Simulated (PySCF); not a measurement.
# SbCl₃: a look at the electrons, part 3 of 4

For SbCl₃, the scripts below compute its lowest excited states, measure its response to a uniform field, see where an electron leaves and enters, localise its valence orbitals and analyse its density (charges, bond critical points, surface potential).

PySCF 2.14.0; Gaussian basis, gas phase. The steps go on from the part before.

## Step 6: Removing and adding an electron (wB97X/def2-tzvp)

input.py reads:

```python
import numpy as np
from pyscf import gto, scf, dft
from pyscf.scf import atom_ks, atom_hf
from scipy.linalg import block_diag

def solve(mol, dm0=None, hcore=None):
    mf = (dft.UKS if mol.spin else dft.RKS)(mol, xc='wb97x')
    mf.grids.level = 3
    mf = mf.density_fit(auxbasis='def2-universal-jkfit')
    mf.conv_tol, mf.max_cycle = 1e-8, 80
    if hcore is not None:
        mf.get_hcore = lambda *args: hcore
    mf.kernel(dm0)
    if not mf.converged:
        mf = mf.newton().run(mf.mo_coeff, mf.mo_occ, max_cycle=30)
    assert mf.converged, 'SCF not converged'
    return mf

mol = gto.M(atom='''
Cl     1.91484     0.58874     0.62162
Sb     0.00133     0.00212    -0.61927
Cl    -1.47200     1.35908     0.61985
Cl    -0.44685    -1.95418     0.61635
''', basis='def2-tzvp', ecp={'Sb': 'def2-tzvp'}, charge=0, spin=0, verbose=4)
mf = solve(mol)
out = dict(e0=mf.e_tot, dm0=mf.make_rdm1(), c=mf.mo_coeff, occ=mf.mo_occ, eps=mf.mo_energy)
for name, dq, spin in [('cation', 1, 1), ('anion', -1, 1)]:
    ion = mol.copy().set(charge=mol.charge + dq, spin=spin).build()
    mi = solve(ion)
    if spin and dq > 0 and mol.nao < 130:
        c, _, stable, _ = mi.stability(return_status=True)
        if not stable:
            mi = solve(ion, mi.make_rdm1(c, mi.mo_occ))
    print(name, 'vertical energy change / eV', (mi.e_tot - mf.e_tot) * 27.211386)
    out.update({'e_' + name: mi.e_tot, 'dm_' + name: mi.make_rdm1(), 's2_' + name: mi.spin_square()[0], 'eps_' + name: mi.mo_energy, 'occ_' + name: mi.mo_occ})
# spherically averaged free atoms, for the promolecule
atom_ks.AtomSphAverageRKS.init_guess_by_vsap = lambda self, mol=None: self.init_guess_by_minao(mol)  # core potentials
atm = atom_ks.get_atm_nrks(mol, xc='wb97x')
pro = block_diag(*[(atm[a[0]][2] * atm[a[0]][3]) @ atm[a[0]][2].T for a in mol._atom])
np.savez('result.npz', pro=pro, **out)
```

On the command line:

```
> OMP_NUM_THREADS=1 python input.py
```

The log of the run:

```text
[ENV] PYSCF_TMPDIR <dir>
[ENV] PYSCF_MAX_MEMORY 1650
[INPUT] verbose = 4
[INPUT] num. atoms = 4
[INPUT] num. electrons = 74
[INPUT] charge = 0
[INPUT] spin (= nelec alpha-beta = 2S) = 0
[INPUT] symmetry False subgroup None
[INPUT] Mole.unit = angstrom
[INPUT] Symbol           X                Y                Z      unit          X                Y                Z       unit  Magmom
[INPUT]  1 Cl     1.914840000000   0.588740000000   0.621620000000 AA    3.618523172362   1.112557358576   1.174691553552 Bohr   0.0
[INPUT]  2 Sb     0.001330000000   0.002120000000  -0.619270000000 AA    0.002513335746   0.004006219384  -1.170250697159 Bohr   0.0
[INPUT]  3 Cl    -1.472000000000   1.359080000000   0.619850000000 AA   -2.781676855360   2.568288981374   1.171346738312 Bohr   0.0
[INPUT]  4 Cl    -0.446850000000  -1.954180000000   0.616350000000 AA   -0.844424118762  -3.692864998103   1.164732696876 Bohr   0.0

nuclear repulsion = 395.694062379959
number of shells = 55
number of NR pGTOs = 280
number of NR cGTOs = 161
basis = def2-tzvp
ecp = {'Sb': 'def2-tzvp'}

******** <class 'pyscf.df.df_jk.DFRKS'> ********
method = DFRKS
initial guess = minao
damping factor = 0
level_shift factor = 0
DIIS = <class 'pyscf.scf.diis.CDIIS'>
diis_start_cycle = 1
diis_space = 8
diis_damp = 0
SCF conv_tol = 1e-08
SCF conv_tol_grad = None
SCF max_cycles = 80
direct_scf = False
XC library pyscf.dft.libxc version 7.0.0
    S. Lehtola, C. Steigemann, M. J.T. Oliveira, and M. A.L. Marques.,  SoftwareX 7, 1–5 (2018)
XC functionals = wb97x
    J.-D. Chai and M. Head-Gordon.,  J. Chem. Phys. 128, 084106 (2008)
radial grids:
    Treutler-Ahlrichs [JCP 102, 346 (1995); DOI:10.1063/1.469408] (M4) radial grids

becke partition: Becke, JCP 88, 2547 (1988); DOI:10.1063/1.454033
pruning grids: <function nwchem_prune at 0x7d03f206b600>
grids dens level: 3
symmetrized grids: False
atomic radii adjust function: <function treutler_atomic_radii_adjust at 0x7d03f206bba0>
small_rho_cutoff = 0
Set gradient conv threshold to 0.0001
Initial guess from minao.
tot grids = 78600
******** <class 'pyscf.df.df.DF'> ********
auxbasis = def2-universal-jkfit
******** <class 'pyscf.df.df.DF'> ********
auxbasis = auxmol.basis = def2-universal-jkfit
init E= -1582.6562313354
[... the frontier-level lines of each cycle are left out ...]
cycle= 1 E= -1620.01672594975  delta_E= -37.4  |g|= 2.47  |ddm|= 15.1
cycle= 2 E= -1620.34462278748  delta_E= -0.328  |g|= 2.17  |ddm|= 5.44
cycle= 3 E= -1621.05501651958  delta_E= -0.71  |g|= 0.119  |ddm|= 2.13
cycle= 4 E= -1621.05714116514  delta_E= -0.00212  |g|= 0.0589  |ddm|= 0.195
cycle= 5 E= -1621.05775698252  delta_E= -0.000616  |g|= 0.00797  |ddm|= 0.0625
cycle= 6 E= -1621.05779470987  delta_E= -3.77e-05  |g|= 0.00293  |ddm|= 0.0204
cycle= 7 E= -1621.05779808779  delta_E= -3.38e-06  |g|= 0.00058  |ddm|= 0.00605
cycle= 8 E= -1621.05779830945  delta_E= -2.22e-07  |g|= 0.000237  |ddm|= 0.00176
cycle= 9 E= -1621.05779833862  delta_E= -2.92e-08  |g|= 5.74e-05  |ddm|= 0.000423
cycle= 10 E= -1621.05779834306  delta_E= -4.44e-09  |g|= 1.49e-05  |ddm|= 0.000257
Extra cycle  E= -1621.05779834329  delta_E= -2.26e-10  |g|= 7.27e-06  |ddm|= 5.3e-05
converged SCF energy = -1621.05779834329

******** <class 'pyscf.df.df_jk.DFUKS'> ********
method = DFUKS
initial guess = minao
damping factor = 0
level_shift factor = 0
DIIS = <class 'pyscf.scf.diis.CDIIS'>
diis_start_cycle = 1
diis_space = 8
diis_damp = 0
SCF conv_tol = 1e-08
SCF conv_tol_grad = None
SCF max_cycles = 80
direct_scf = False
number electrons alpha = 37  beta = 36
XC library pyscf.dft.libxc version 7.0.0
    S. Lehtola, C. Steigemann, M. J.T. Oliveira, and M. A.L. Marques.,  SoftwareX 7, 1–5 (2018)
XC functionals = wb97x
    J.-D. Chai and M. Head-Gordon.,  J. Chem. Phys. 128, 084106 (2008)
radial grids:
    Treutler-Ahlrichs [JCP 102, 346 (1995); DOI:10.1063/1.469408] (M4) radial grids

becke partition: Becke, JCP 88, 2547 (1988); DOI:10.1063/1.454033
pruning grids: <function nwchem_prune at 0x7d03f206b600>
grids dens level: 3
symmetrized grids: False
atomic radii adjust function: <function treutler_atomic_radii_adjust at 0x7d03f206bba0>
small_rho_cutoff = 0
Set gradient conv threshold to 0.0001
tot grids = 78600
******** <class 'pyscf.df.df.DF'> ********
auxbasis = def2-universal-jkfit
******** <class 'pyscf.df.df.DF'> ********
auxbasis = auxmol.basis = def2-universal-jkfit
init E= -1582.65623133539


cycle= 1 E= -1619.57238383454  delta_E= -36.9  |g|= 1.76  |ddm|= 10.7
cycle= 2 E= -1619.56030091629  delta_E= 0.0121  |g|= 1.73  |ddm|= 4.08
cycle= 3 E= -1620.59623639032  delta_E= -1.04  |g|= 0.246  |ddm|= 2.27
cycle= 4 E= -1620.62691885219  delta_E= -0.0307  |g|= 0.0807  |ddm|= 0.296
cycle= 5 E= -1620.62931029314  delta_E= -0.00239  |g|= 0.0132  |ddm|= 0.0706
cycle= 6 E= -1620.62948538549  delta_E= -0.000175  |g|= 0.00516  |ddm|= 0.0301
cycle= 7 E= -1620.62951589261  delta_E= -3.05e-05  |g|= 0.00381  |ddm|= 0.0109
cycle= 8 E= -1620.62952620799  delta_E= -1.03e-05  |g|= 0.000973  |ddm|= 0.00443
...
cycle= 7 E= -1621.07006851975  delta_E= -1.6e-05  |g|= 0.00114  |ddm|= 0.0166
cycle= 8 E= -1621.0700711275  delta_E= -2.61e-06  |g|= 0.000459  |ddm|= 0.0074
cycle= 9 E= -1621.07007158812  delta_E= -4.61e-07  |g|= 0.000174  |ddm|= 0.00239
cycle= 10 E= -1621.07007175901  delta_E= -1.71e-07  |g|= 0.000118  |ddm|= 0.00132
cycle= 11 E= -1621.07007185562  delta_E= -9.66e-08  |g|= 0.000103  |ddm|= 0.000814
cycle= 12 E= -1621.07007196276  delta_E= -1.07e-07  |g|= 9.96e-05  |ddm|= 0.000936
cycle= 13 E= -1621.07007205747  delta_E= -9.47e-08  |g|= 9.83e-05  |ddm|= 0.000837
cycle= 14 E= -1621.07007223069  delta_E= -1.73e-07  |g|= 9.74e-05  |ddm|= 0.00154
cycle= 15 E= -1621.07007274647  delta_E= -5.16e-07  |g|= 9.46e-05  |ddm|= 0.00468
cycle= 16 E= -1621.07007401696  delta_E= -1.27e-06  |g|= 9e-05  |ddm|= 0.0122
cycle= 17 E= -1621.07007517241  delta_E= -1.16e-06  |g|= 8.48e-05  |ddm|= 0.0121
cycle= 18 E= -1621.07007611131  delta_E= -9.39e-07  |g|= 8.01e-05  |ddm|= 0.0106
cycle= 19 E= -1621.07007770757  delta_E= -1.6e-06  |g|= 7.2e-05  |ddm|= 0.0206
cycle= 20 E= -1621.07007957705  delta_E= -1.87e-06  |g|= 6.31e-05  |ddm|= 0.0318
cycle= 21 E= -1621.07008013485  delta_E= -5.58e-07  |g|= 4.21e-05  |ddm|= 0.013
cycle= 22 E= -1621.07008085958  delta_E= -7.25e-07  |g|= 0.000132  |ddm|= 0.0295
cycle= 23 E= -1621.07008094278  delta_E= -8.32e-08  |g|= 0.00011  |ddm|= 0.00748
cycle= 24 E= -1621.0700809708  delta_E= -2.8e-08  |g|= 5.66e-05  |ddm|= 0.00348
cycle= 25 E= -1621.07008098157  delta_E= -1.08e-08  |g|= 3.51e-05  |ddm|= 0.00291
cycle= 26 E= -1621.07008098314  delta_E= -1.57e-09  |g|= 2.13e-05  |ddm|= 0.000439
Extra cycle  E= -1621.07008098355  delta_E= -4.05e-10  |g|= 1.11e-05  |ddm|= 5.22e-05
converged SCF energy = -1621.07008098355  <S^2> = 0.75425988  2S+1 = 2.0042554
anion vertical energy change / eV -0.3342276652100497
Spherically averaged atomic KS for {'Sb', 'Cl'}

******** <class 'pyscf.scf.atom_ks.AtomSphAverageRKS'> ********
method = AtomSphAverageRKS
initial guess = vsap
damping factor = 0
level_shift factor = 0
diis_start_cycle = 1
diis_space = 12
SCF conv_tol = 1e-09
SCF conv_tol_grad = None
SCF max_cycles = 50
direct_scf = True
direct_scf_tol = 1e-13
XC library pyscf.dft.libxc version 7.0.0
    S. Lehtola, C. Steigemann, M. J.T. Oliveira, and M. A.L. Marques.,  SoftwareX 7, 1–5 (2018)
XC functionals = wb97x
    J.-D. Chai and M. Head-Gordon.,  J. Chem. Phys. 128, 084106 (2008)
radial grids:
    Treutler-Ahlrichs [JCP 102, 346 (1995); DOI:10.1063/1.469408] (M4) radial grids

becke partition: Becke, JCP 88, 2547 (1988); DOI:10.1063/1.454033
pruning grids: <function nwchem_prune at 0x7d03f206b600>
grids dens level: 3
symmetrized grids: False
atomic radii adjust function: <function treutler_atomic_radii_adjust at 0x7d03f206bba0>
User specified grid scheme (100, 434)
small_rho_cutoff = 0
Set gradient conv threshold to 3.16228e-05
tot grids = 23744
init E= -64.2956345545785
cycle= 1 E= -64.3180975660506  delta_E= -0.0225  |g|=    0  |ddm|= 0.145
cycle= 2 E= -64.3181844191893  delta_E= -8.69e-05  |g|=    0  |ddm|= 0.016
cycle= 3 E= -64.3181878600817  delta_E= -3.44e-06  |g|=    0  |ddm|= 0.00214
cycle= 4 E= -64.3181880748197  delta_E= -2.15e-07  |g|=    0  |ddm|= 0.000625
cycle= 5 E= -64.3181881019016  delta_E= -2.71e-08  |g|=    0  |ddm|= 0.00042
cycle= 6 E= -64.3181881070653  delta_E= -5.16e-09  |g|=    0  |ddm|= 0.000202
cycle= 7 E= -64.318188108395  delta_E= -1.33e-09  |g|=    0  |ddm|= 5.4e-05
cycle= 8 E= -64.3181881084533  delta_E= -5.83e-11  |g|=    0  |ddm|= 9.26e-06
Extra cycle  E= -64.3181881084614  delta_E= -8.13e-12  |g|=    0  |ddm|= 8.75e-06
Atomic HF for atom  Cl  converged. SCF energy = -64.3181881084614

******** <class 'pyscf.scf.atom_ks.AtomSphAverageRKS'> ********
method = AtomSphAverageRKS
initial guess = vsap
damping factor = 0
level_shift factor = 0
diis_start_cycle = 1
diis_space = 12
SCF conv_tol = 1e-09
SCF conv_tol_grad = None
SCF max_cycles = 50
direct_scf = True
direct_scf_tol = 1e-13
XC library pyscf.dft.libxc version 7.0.0
    S. Lehtola, C. Steigemann, M. J.T. Oliveira, and M. A.L. Marques.,  SoftwareX 7, 1–5 (2018)
XC functionals = wb97x
    J.-D. Chai and M. Head-Gordon.,  J. Chem. Phys. 128, 084106 (2008)
radial grids:
    Treutler-Ahlrichs [JCP 102, 346 (1995); DOI:10.1063/1.469408] (M4) radial grids

becke partition: Becke, JCP 88, 2547 (1988); DOI:10.1063/1.454033
pruning grids: <function nwchem_prune at 0x7d03f206b600>
grids dens level: 3
symmetrized grids: False
atomic radii adjust function: <function treutler_atomic_radii_adjust at 0x7d03f206bba0>
User specified grid scheme (100, 434)
small_rho_cutoff = 0
Set gradient conv threshold to 3.16228e-05
tot grids = 22968
init E= 194.055130974788
cycle= 1 E= 156.391734048577  delta_E= -37.7  |g|=    0  |ddm|= 14.5
cycle= 2 E= 155.972302168547  delta_E= -0.419  |g|=    0  |ddm|= 4.81
cycle= 3 E= 155.681014525715  delta_E= -0.291  |g|=    0  |ddm|= 2.02
cycle= 4 E= 155.663679210036  delta_E= -0.0173  |g|=    0  |ddm|= 0.89
cycle= 5 E= 155.653158437412  delta_E= -0.0105  |g|=    0  |ddm|= 0.417
cycle= 6 E= 155.652536888174  delta_E= -0.000622  |g|=    0  |ddm|= 0.163
cycle= 7 E= 155.652169156157  delta_E= -0.000368  |g|=    0  |ddm|= 0.0795
cycle= 8 E= 155.652147358464  delta_E= -2.18e-05  |g|=    0  |ddm|= 0.0301
cycle= 9 E= 155.652134527253  delta_E= -1.28e-05  |g|=    0  |ddm|= 0.0149
cycle= 10 E= 155.65213376562  delta_E= -7.62e-07  |g|=    0  |ddm|= 0.00561
cycle= 11 E= 155.65213331772  delta_E= -4.48e-07  |g|=    0  |ddm|= 0.00279
cycle= 12 E= 155.652133291124  delta_E= -2.66e-08  |g|=    0  |ddm|= 0.00105
cycle= 13 E= 155.652133275487  delta_E= -1.56e-08  |g|=    0  |ddm|= 0.000522
cycle= 14 E= 155.652133274558  delta_E= -9.28e-10  |g|=    0  |ddm|= 0.000195
Extra cycle  E= 155.652133274194  delta_E= -3.64e-10  |g|=    0  |ddm|= 0.000122
Atomic HF for atom  Sb  converged. SCF energy = 155.652133274194
```

Wall time 98 s (1 thread of Intel Xeon Platinum 8488C (Sapphire Rapids), shared host); peak memory 0.81 GiB.

## Step 7: Localised orbitals (wB97X/def2-svpd)

input.py reads:

```python
import numpy as np
from pyscf import gto, scf, dft, lo
from pyscf.data.elements import chemcore

def solve(mol, dm0=None, hcore=None):
    mf = (dft.UKS if mol.spin else dft.RKS)(mol, xc='wb97x')
    mf.grids.level = 3
    mf = mf.density_fit(auxbasis='def2-universal-jkfit')
    mf.conv_tol, mf.max_cycle = 1e-8, 80
    if hcore is not None:
        mf.get_hcore = lambda *args: hcore
    mf.kernel(dm0)
    if not mf.converged:
        mf = mf.newton().run(mf.mo_coeff, mf.mo_occ, max_cycle=30)
    assert mf.converged, 'SCF not converged'
    return mf

mol = gto.M(atom='''
Cl     1.91484     0.58874     0.62162
Sb     0.00133     0.00212    -0.61927
Cl    -1.47200     1.35908     0.61985
Cl    -0.44685    -1.95418     0.61635
''', basis='def2-svpd', ecp={'Sb': 'def2-svpd'}, charge=0, spin=0, verbose=4)
mf = solve(mol)
occ_all = mf.mo_coeff[:, mf.mo_occ > 0]
occ = occ_all[:, chemcore(mol):]
pm = lo.PM(mol, occ, pop_method='meta_lowdin')
loc = pm.kernel()
for _ in range(5):
    new, stable = pm.stability_jacobi(return_status=True)
    if stable:
        break
    loc = pm.kernel(new)
fock, s = mf.get_fock(), mf.get_ovlp()
ortho = lo.orth_ao(mol, 'meta_lowdin')
labels = mol.ao_labels(fmt=None)
vir = loc[:, :0]
both = np.hstack([loc, vir])
p = (ortho.T @ s @ both) ** 2
pop = np.array([p[[l[0] == a for l in labels]].sum(0) for a in range(mol.natm)])
spd = np.array([[p[[l[0] == a and l[2][-1] == k for l in labels]].sum(0) for k in 'spd'] for a in range(mol.natm)])
eps = np.einsum('pi,pq,qi->i', both, fock, both)
for i in np.argsort(eps):
    top = np.argsort(-pop[:, i])[:3]
    print('%3d %s %9.4f Eh ' % (i + 1, 'occ' if i < loc.shape[1] else 'vir', eps[i]), '  '.join('%s%d %.3f' % (mol.atom_symbol(a), a + 1, pop[a, i]) for a in top))
np.savez('result.npz', c=both, nocc=loc.shape[1], pop=pop, spd=spd, eps=eps, e=mf.e_tot)
```

On the command line:

```
> OMP_NUM_THREADS=1 python input.py
```

The log of the run:

```text
[ENV] PYSCF_TMPDIR <dir>
[ENV] PYSCF_MAX_MEMORY 1650
[INPUT] verbose = 4
[INPUT] num. atoms = 4
[INPUT] num. electrons = 74
[INPUT] charge = 0
[INPUT] spin (= nelec alpha-beta = 2S) = 0
[INPUT] symmetry False subgroup None
[INPUT] Mole.unit = angstrom
[INPUT] Symbol           X                Y                Z      unit          X                Y                Z       unit  Magmom
[INPUT]  1 Cl     1.914840000000   0.588740000000   0.621620000000 AA    3.618523172362   1.112557358576   1.174691553552 Bohr   0.0
[INPUT]  2 Sb     0.001330000000   0.002120000000  -0.619270000000 AA    0.002513335746   0.004006219384  -1.170250697159 Bohr   0.0
[INPUT]  3 Cl    -1.472000000000   1.359080000000   0.619850000000 AA   -2.781676855360   2.568288981374   1.171346738312 Bohr   0.0
[INPUT]  4 Cl    -0.446850000000  -1.954180000000   0.616350000000 AA   -0.844424118762  -3.692864998103   1.164732696876 Bohr   0.0

nuclear repulsion = 395.694062379959
number of shells = 45
number of NR pGTOs = 202
number of NR cGTOs = 113
basis = def2-svpd
ecp = {'Sb': 'def2-svpd'}

******** <class 'pyscf.df.df_jk.DFRKS'> ********
method = DFRKS
initial guess = minao
damping factor = 0
level_shift factor = 0
DIIS = <class 'pyscf.scf.diis.CDIIS'>
diis_start_cycle = 1
diis_space = 8
diis_damp = 0
SCF conv_tol = 1e-08
SCF conv_tol_grad = None
SCF max_cycles = 80
direct_scf = False
XC library pyscf.dft.libxc version 7.0.0
    S. Lehtola, C. Steigemann, M. J.T. Oliveira, and M. A.L. Marques.,  SoftwareX 7, 1–5 (2018)
XC functionals = wb97x
    J.-D. Chai and M. Head-Gordon.,  J. Chem. Phys. 128, 084106 (2008)
radial grids:
    Treutler-Ahlrichs [JCP 102, 346 (1995); DOI:10.1063/1.469408] (M4) radial grids

becke partition: Becke, JCP 88, 2547 (1988); DOI:10.1063/1.454033
pruning grids: <function nwchem_prune at 0x721cb3583600>
grids dens level: 3
symmetrized grids: False
atomic radii adjust function: <function treutler_atomic_radii_adjust at 0x721cb3583ba0>
small_rho_cutoff = 0
Set gradient conv threshold to 0.0001
Initial guess from minao.
tot grids = 78600
******** <class 'pyscf.df.df.DF'> ********
auxbasis = def2-universal-jkfit
******** <class 'pyscf.df.df.DF'> ********
auxbasis = auxmol.basis = def2-universal-jkfit
init E= -1594.95029479281
  HOMO = -0.74781014813217  LUMO = -0.617188926894252  gap/eV = 3.55438
cycle= 1 E= -1619.393163949  delta_E= -24.4  |g|= 2.35  |ddm|= 10.4
  HOMO = -0.10102842386835  LUMO = 0.0742485366493533  gap/eV = 4.76953
cycle= 2 E= -1619.90789993772  delta_E= -0.515  |g|= 1.75  |ddm|= 6.35
  HOMO = -0.372972910901111  LUMO = -0.0159888950101611  gap/eV = 9.71403
cycle= 3 E= -1620.58684009825  delta_E= -0.679  |g|= 0.133  |ddm|= 2.17
  HOMO = -0.402180904679846  LUMO = -0.0146104192950418  gap/eV = 10.54633
cycle= 4 E= -1620.59203138789  delta_E= -0.00519  |g|= 0.0489  |ddm|= 0.274
  HOMO = -0.403399576787459  LUMO = -0.0157145354038403  gap/eV = 10.54945
cycle= 5 E= -1620.59275580184  delta_E= -0.000724  |g|= 0.00702  |ddm|= 0.0892
  HOMO = -0.403185119849037  LUMO = -0.0144288735718198  gap/eV = 10.57860
cycle= 6 E= -1620.59279626003  delta_E= -4.05e-05  |g|= 0.00192  |ddm|= 0.0305
  HOMO = -0.403220937912757  LUMO = -0.0144728681606311  gap/eV = 10.57837
cycle= 7 E= -1620.59279848176  delta_E= -2.22e-06  |g|= 0.000599  |ddm|= 0.0058
  HOMO = -0.403345521931115  LUMO = -0.0145469543840003  gap/eV = 10.57975
cycle= 8 E= -1620.5927987091  delta_E= -2.27e-07  |g|= 0.000146  |ddm|= 0.00157
  HOMO = -0.403345186572331  LUMO = -0.0145291148709636  gap/eV = 10.58022
cycle= 9 E= -1620.5927987357  delta_E= -2.66e-08  |g|= 4.1e-05  |ddm|= 0.000581
  HOMO = -0.403343413465781  LUMO = -0.0145242268915632  gap/eV = 10.58031
cycle= 10 E= -1620.59279873736  delta_E= -1.66e-09  |g|= 1.47e-05  |ddm|= 0.000131
  HOMO = -0.403345167561601  LUMO = -0.0145264829765226  gap/eV = 10.58030
Extra cycle  E= -1620.59279873752  delta_E= -1.58e-10  |g|= 7.83e-06  |ddm|= 3.92e-05
converged SCF energy = -1620.59279873752

******** <class 'pyscf.lo.pipek.PipekMezey'> ********
conv_tol = 1e-06
conv_tol_grad = None
max_cycle = 100
max_stepsize = 0.05
max_iters = 20
kf_interval = 5
kf_trust_region = 5
ah_start_tol = 1000000000.0
ah_start_cycle = 1
ah_level_shift = 0
ah_conv_tol = 1e-12
ah_lindep = 1e-14
ah_max_cycle = 40
ah_trust_region = 3
init_guess = atomic
algorithm = ciah
pop_method = meta_lowdin
exponent = 2
Set conv_tol_grad to 0.000316228
Init f(x)= 17.148745029264  |g|= 0.264611
macro= 1  f(x)= 17.181326837321  delta_f= 0.0325818  |g|= 0.0683864  5 KF 25 Hx
macro= 2  f(x)= 17.185202834888  delta_f= 0.003876  |g|= 0.0113875  5 KF 29 Hx
macro= 3  f(x)= 17.185271670921  delta_f= 6.8836e-05  |g|= 0.00130459  5 KF 31 Hx
macro= 4  f(x)= 17.185273634782  delta_f= 1.96386e-06  |g|= 0.000172062  2 KF 6 Hx
macro= 5  f(x)= 17.185273636524  delta_f= 1.74167e-09  |g|= 5.22947e-05  1 KF 1 Hx
macro X = 5  f(x)= 17.185273636524  |g|= 5.22947e-05  10 intor 18 KF 92 Hx
PipekMezey is stable in the Jacobi stability analysis
  1 occ   -1.5282 Eh  Sb2 1.000  Cl3 0.000  Cl1 0.000
  5 occ   -1.5080 Eh  Sb2 0.992  Cl1 0.004  Cl3 0.004
  2 occ   -1.5045 Eh  Sb2 0.992  Cl4 0.004  Cl3 0.004
  4 occ   -1.5016 Eh  Sb2 0.993  Cl4 0.004  Cl3 0.001
  3 occ   -1.5004 Eh  Sb2 0.993  Cl1 0.004  Cl3 0.001
  6 occ   -0.9055 Eh  Cl1 0.999  Sb2 0.001  Cl4 0.000
  7 occ   -0.9054 Eh  Cl3 0.999  Sb2 0.001  Cl4 0.000
  8 occ   -0.9051 Eh  Cl4 0.999  Sb2 0.001  Cl1 0.000
  9 occ   -0.6722 Eh  Sb2 0.972  Cl3 0.009  Cl1 0.009
 11 occ   -0.5692 Eh  Cl4 0.891  Sb2 0.097  Cl3 0.006
 10 occ   -0.5688 Eh  Cl1 0.891  Sb2 0.097  Cl3 0.006
 18 occ   -0.5625 Eh  Cl3 0.890  Sb2 0.097  Cl1 0.006
 12 occ   -0.4553 Eh  Cl1 0.992  Sb2 0.007  Cl4 0.000
 15 occ   -0.4549 Eh  Cl3 0.992  Sb2 0.007  Cl4 0.000
 16 occ   -0.4549 Eh  Cl4 0.992  Sb2 0.007  Cl3 0.000
 17 occ   -0.4521 Eh  Cl3 0.991  Sb2 0.008  Cl1 0.001
 14 occ   -0.4516 Eh  Cl1 0.991  Sb2 0.008  Cl3 0.001
 13 occ   -0.4510 Eh  Cl4 0.991  Sb2 0.008  Cl1 0.001
```

Run time: 8.1 s. Hardware: 1 thread of Intel Xeon Platinum 8488C (Sapphire Rapids), shared host; peak memory 0.51 GiB.

(Part 3 of 4 ends here.)
